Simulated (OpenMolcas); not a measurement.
# Pd²⁺ among point charges: CASSCF and CASPT2 levels and susceptibility, part 2 of 2

How does a field of 6 point charges split the states of Pd²⁺, and what χT follows?

OpenMolcas 26.06; ANO-RCC-VDZP, DKH2, active space 8 electrons in 5 orbitals (4d), orbitals: per spin and parity. Surroundings: 6 point charges of -1.7 e arranged as an octahedron (Oh), 1.96 Å from the ion. The steps go on from the part before.

## (6) CASPT2: IPEA 0.25, imaginary shift 0.1 (closed shells correlated: 4s 4p)

Input file a.inp:

```
>>> COPY JOB001 $Project.JobIph
&CASPT2
Multistate=10 1 2 3 4 5 6 7 8 9 10
NoMult
Frozen=8 6
IPEA=0.25
Imaginary=0.1
MaxIter=60
WThr=0.0 0.3 0.05
PrWF=0.5
NoMix
>>> COPY JOB002 $Project.JobIph
&CASPT2
Multistate=15 1 2 3 4 5 6 7 8 9 10 11 12 13 14 15
NoMult
Frozen=8 6
IPEA=0.25
Imaginary=0.1
MaxIter=60
WThr=0.0 0.3 0.05
PrWF=0.5
NoMix
```

Output:

```text
Orbital specifications:
      -----------------------

      Symmetry species                           1   2
                                                ag  au
      Frozen orbitals                            8   6
      Inactive orbitals                          1   3
      Active orbitals                            5   0
      Secondary orbitals                         7  13
      Deleted orbitals                           0   0
      Number of basis functions                 21  22
Type of calculation                        SS-CASPT2
      Fock operator                              state-specific
      IPEA shift                                 0.25
      Real shift                                 0.00
      Imaginary shift                            0.10
      The input orbitals will be transformed to quasi-canonical
Reference energy:       -5046.6005911285
      E2 (Non-variational):      -0.3545001945
      Shift correction:          -0.0002027868
      E2 (Variational):          -0.3547029812
      Total energy:           -5046.9552941098
      Residual norm:              0.0000001775
      Reference weight:           0.92825
      Contributions to the CASPT2 correlation energy
      Active & Virtual Only:         -0.1808401769
      One Inactive Excited:          -0.1274012951
      Two Inactive Excited:          -0.0462587225
Reference energy:       -5046.5580559492
      E2 (Non-variational):      -0.3513457583
      Shift correction:          -0.0002015062
      E2 (Variational):          -0.3515472645
      Total energy:           -5046.9096032138
      Residual norm:              0.0000008109
      Reference weight:           0.92893
      Contributions to the CASPT2 correlation energy
      Active & Virtual Only:         -0.1787653667
      One Inactive Excited:          -0.1264689470
      Two Inactive Excited:          -0.0461114446
::    CASPT2 Root  1     Total energy:  -5046.95529411
::    CASPT2 Root  2     Total energy:  -5046.90960321
::    CASPT2 Root  3     Total energy:  -5046.90859932
::    CASPT2 Root  4     Total energy:  -5046.90976459
::    CASPT2 Root  5     Total energy:  -5046.88218256
::    CASPT2 Root  6     Total energy:  -5046.88209193
::    CASPT2 Root  7     Total energy:  -5046.88225159
::    CASPT2 Root  8     Total energy:  -5046.83655237
::    CASPT2 Root  9     Total energy:  -5046.83739238
::    CASPT2 Root 10     Total energy:  -5046.83661477
Orbital specifications:
      -----------------------

      Symmetry species                           1   2
                                                ag  au
      Frozen orbitals                            8   6
      Inactive orbitals                          1   3
      Active orbitals                            5   0
      Secondary orbitals                         7  13
      Deleted orbitals                           0   0
      Number of basis functions                 21  22
Type of calculation                        SS-CASPT2
      Fock operator                              state-specific
      IPEA shift                                 0.25
      Real shift                                 0.00
      Imaginary shift                            0.10
      The input orbitals will be transformed to quasi-canonical
Reference energy:       -5046.5323050290
      E2 (Non-variational):      -0.3633833031
      Shift correction:          -0.0002432116
      E2 (Variational):          -0.3636265147
      Total energy:           -5046.8959315437
      Residual norm:              0.0000001716
      Reference weight:           0.92539
      Contributions to the CASPT2 correlation energy
      Active & Virtual Only:         -0.1851875568
      One Inactive Excited:          -0.1280000671
      Two Inactive Excited:          -0.0501956792
Reference energy:       -5046.5323050152
      E2 (Non-variational):      -0.3634493444
      Shift correction:          -0.0002441909
      E2 (Variational):          -0.3636935352
      Total energy:           -5046.8959985505
      Residual norm:              0.0000001653
      Reference weight:           0.92533
      Contributions to the CASPT2 correlation energy
      Active & Virtual Only:         -0.1852473227
      One Inactive Excited:          -0.1280063432
      Two Inactive Excited:          -0.0501956785
::    CASPT2 Root  1     Total energy:  -5046.89593154
::    CASPT2 Root  2     Total energy:  -5046.89599855
::    CASPT2 Root  3     Total energy:  -5046.85472461
::    CASPT2 Root  4     Total energy:  -5046.85465754
::    CASPT2 Root  5     Total energy:  -5046.85472997
::    CASPT2 Root  6     Total energy:  -5046.85325060
::    CASPT2 Root  7     Total energy:  -5046.83198302
::    CASPT2 Root  8     Total energy:  -5046.83203816
::    CASPT2 Root  9     Total energy:  -5046.83201461
::    CASPT2 Root 10     Total energy:  -5046.79744939
::    CASPT2 Root 11     Total energy:  -5046.79751645
::    CASPT2 Root 12     Total energy:  -5046.79646297
::    CASPT2 Root 13     Total energy:  -5046.79646588
::    CASPT2 Root 14     Total energy:  -5046.79643881
::    CASPT2 Root 15     Total energy:  -5046.71030065
```

This run: 1.5 s of run time, 1 thread of Arm Neoverse V2, shared host.

SS-CASPT2: lowest energy less the reference's lowest, -0.3547 hartree; reference weights 0.921 to 0.929.

Spin-free states, with their symmetry labels:

| state | degeneracy | E (cm-1) | free-ion L (%) |
| --- | --- | --- | --- |
| 3A2 | 1 | 0 | F (100) |
| 3T2 | 3 | 10090 | F (100) |
| 1E | 2 | 13021 | D (73) |
| 3T1 | 3 | 16048 | F (87) |
| 1T2 | 3 | 22077 | D (83) |
| 1A1 | 1 | 22396 | G (94) |
| 3T1 | 3 | 25995 | P (87) |
| 1T1 | 3 | 27057 | G (100) |
| 1E | 2 | 34636 | G (73) |
| 1T2 | 3 | 34861 | G (83) |
| 1A1 | 1 | 53770 | S (94) |

With spin-orbit coupling:

```json
{"E (cm-1)": "0", "Degeneracy": "3", "Label": "T2", "2S+1": "3"}
{"E (cm-1)": "9000", "Degeneracy": "2", "Label": "E", "2S+1": "3"}
{"E (cm-1)": "9830", "Degeneracy": "3", "Label": "T1", "2S+1": "3"}
{"E (cm-1)": "10950", "Degeneracy": "3", "Label": "T2", "2S+1": "3"}
{"E (cm-1)": "11390", "Degeneracy": "1", "Label": "A2", "2S+1": "3"}
{"E (cm-1)": "12870", "Degeneracy": "2", "Label": "E", "2S+1": "1"}
{"E (cm-1)": "14310", "Degeneracy": "1", "Label": "A1", "2S+1": "3"}
{"E (cm-1)": "15940", "Degeneracy": "3", "Label": "T1", "2S+1": "3"}
{"E (cm-1)": "17680", "Degeneracy": "3", "Label": "T2", "2S+1": "3"}
{"E (cm-1)": "19010", "Degeneracy": "2", "Label": "E", "2S+1": "3"}
{"E (cm-1)": "21550", "Degeneracy": "3", "Label": "T2", "2S+1": "1"}
{"E (cm-1)": "23230", "Degeneracy": "1", "Label": "A1", "2S+1": "1"}
{"E (cm-1)": "26230", "Degeneracy": "2", "Label": "E", "2S+1": "3"}
{"E (cm-1)": "26960", "Degeneracy": "3", "Label": "T1", "2S+1": "3"}
{"E (cm-1)": "27330", "Degeneracy": "1", "Label": "A1", "2S+1": "3"}
{"E (cm-1)": "27330", "Degeneracy": "3", "Label": "T2", "2S+1": "3"}
{"E (cm-1)": "27950", "Degeneracy": "3", "Label": "T1", "2S+1": "1"}
{"E (cm-1)": "35460", "Degeneracy": "2", "Label": "E", "2S+1": "1"}
{"E (cm-1)": "35640", "Degeneracy": "3", "Label": "T2", "2S+1": "1"}
{"E (cm-1)": "54830", "Degeneracy": "1", "Label": "A1", "2S+1": "1"}
```

Powder χT (cm³ K/mol): 1.59 at 2 K, 1.59 at 5 K, 1.60 at 10 K, 1.60 at 20 K, 1.60 at 50 K, 1.61 at 100 K, 1.62 at 150 K, 1.63 at 200 K, 1.64 at 250 K, 1.65 at 300 K.

A ligand-field fit to the states below 45000 cm-1 gives 10Dq = 9875 cm-1, B = 833 cm-1 and C = 3410 cm-1 (C/B = 4.10), with a deviation of 250 cm-1.

## (7) The methods side by side

A. CASSCF
B. SS-CASPT2, IPEA 0.25, imaginary shift 0.1 (closed shells correlated: 4s 4p)

| method | ground state | first state of that spin (cm-1) | first gap with spin-orbit (cm-1) | χT at 300 K |
| --- | --- | --- | --- | --- |
| A | 3A2 | 3T2 9335 | 8478.3 | 1.70 |
| B | 3A2 | 3T2 10090 | 8995.1 | 1.65 |

## (8) What came out

What follows sums up all 2 parts.

| quantity | value |
| --- | --- |
| method | SS-CASPT2, IPEA 0.25, imaginary shift 0.1 (closed shells correlated: 4s 4p) |
| spin-free ground state | 3A2, 1-fold in its orbital part |
| first state of the same spin within the active space | 3T2 at 10100 cm⁻¹ |
| lowest level | 3-fold T2 |
| next level | 8995.1 cm⁻¹ |
| χT at 300 K | 1.65 cm³ K/mol |
| effective moment at 300 K | 3.64 μB |

Cost by method:

| method | time of its own steps | time with the reference |
| --- | --- | --- |
| A. CASSCF | 4.4 s | 4.4 s |
| B. SS-CASPT2, IPEA 0.25, imaginary shift 0.1, +4s 4p | 1.5 s | 5.9 s |

Times are of one thread on a shared host.

In words: The spin-free ground state (3A2) comes to 100 % from free-ion F terms and keeps the highest spin of the shell. χT at 300 K is 1.65, against 1.00 cm³ K/mol for the spin alone, so orbital moment adds to it. A ligand-field fit to the states below 45000 cm-1 gives 10Dq = 9875 cm-1, B = 833 cm-1 and C = 3410 cm-1 (C/B = 4.10), with a deviation of 250 cm-1. CASPT2 does not keep the components of a term degenerate, and the means are used. The field of point charges can differ much from that of real complexes. Point charges carry no covalency, so the field is a model and not that of real ligands.
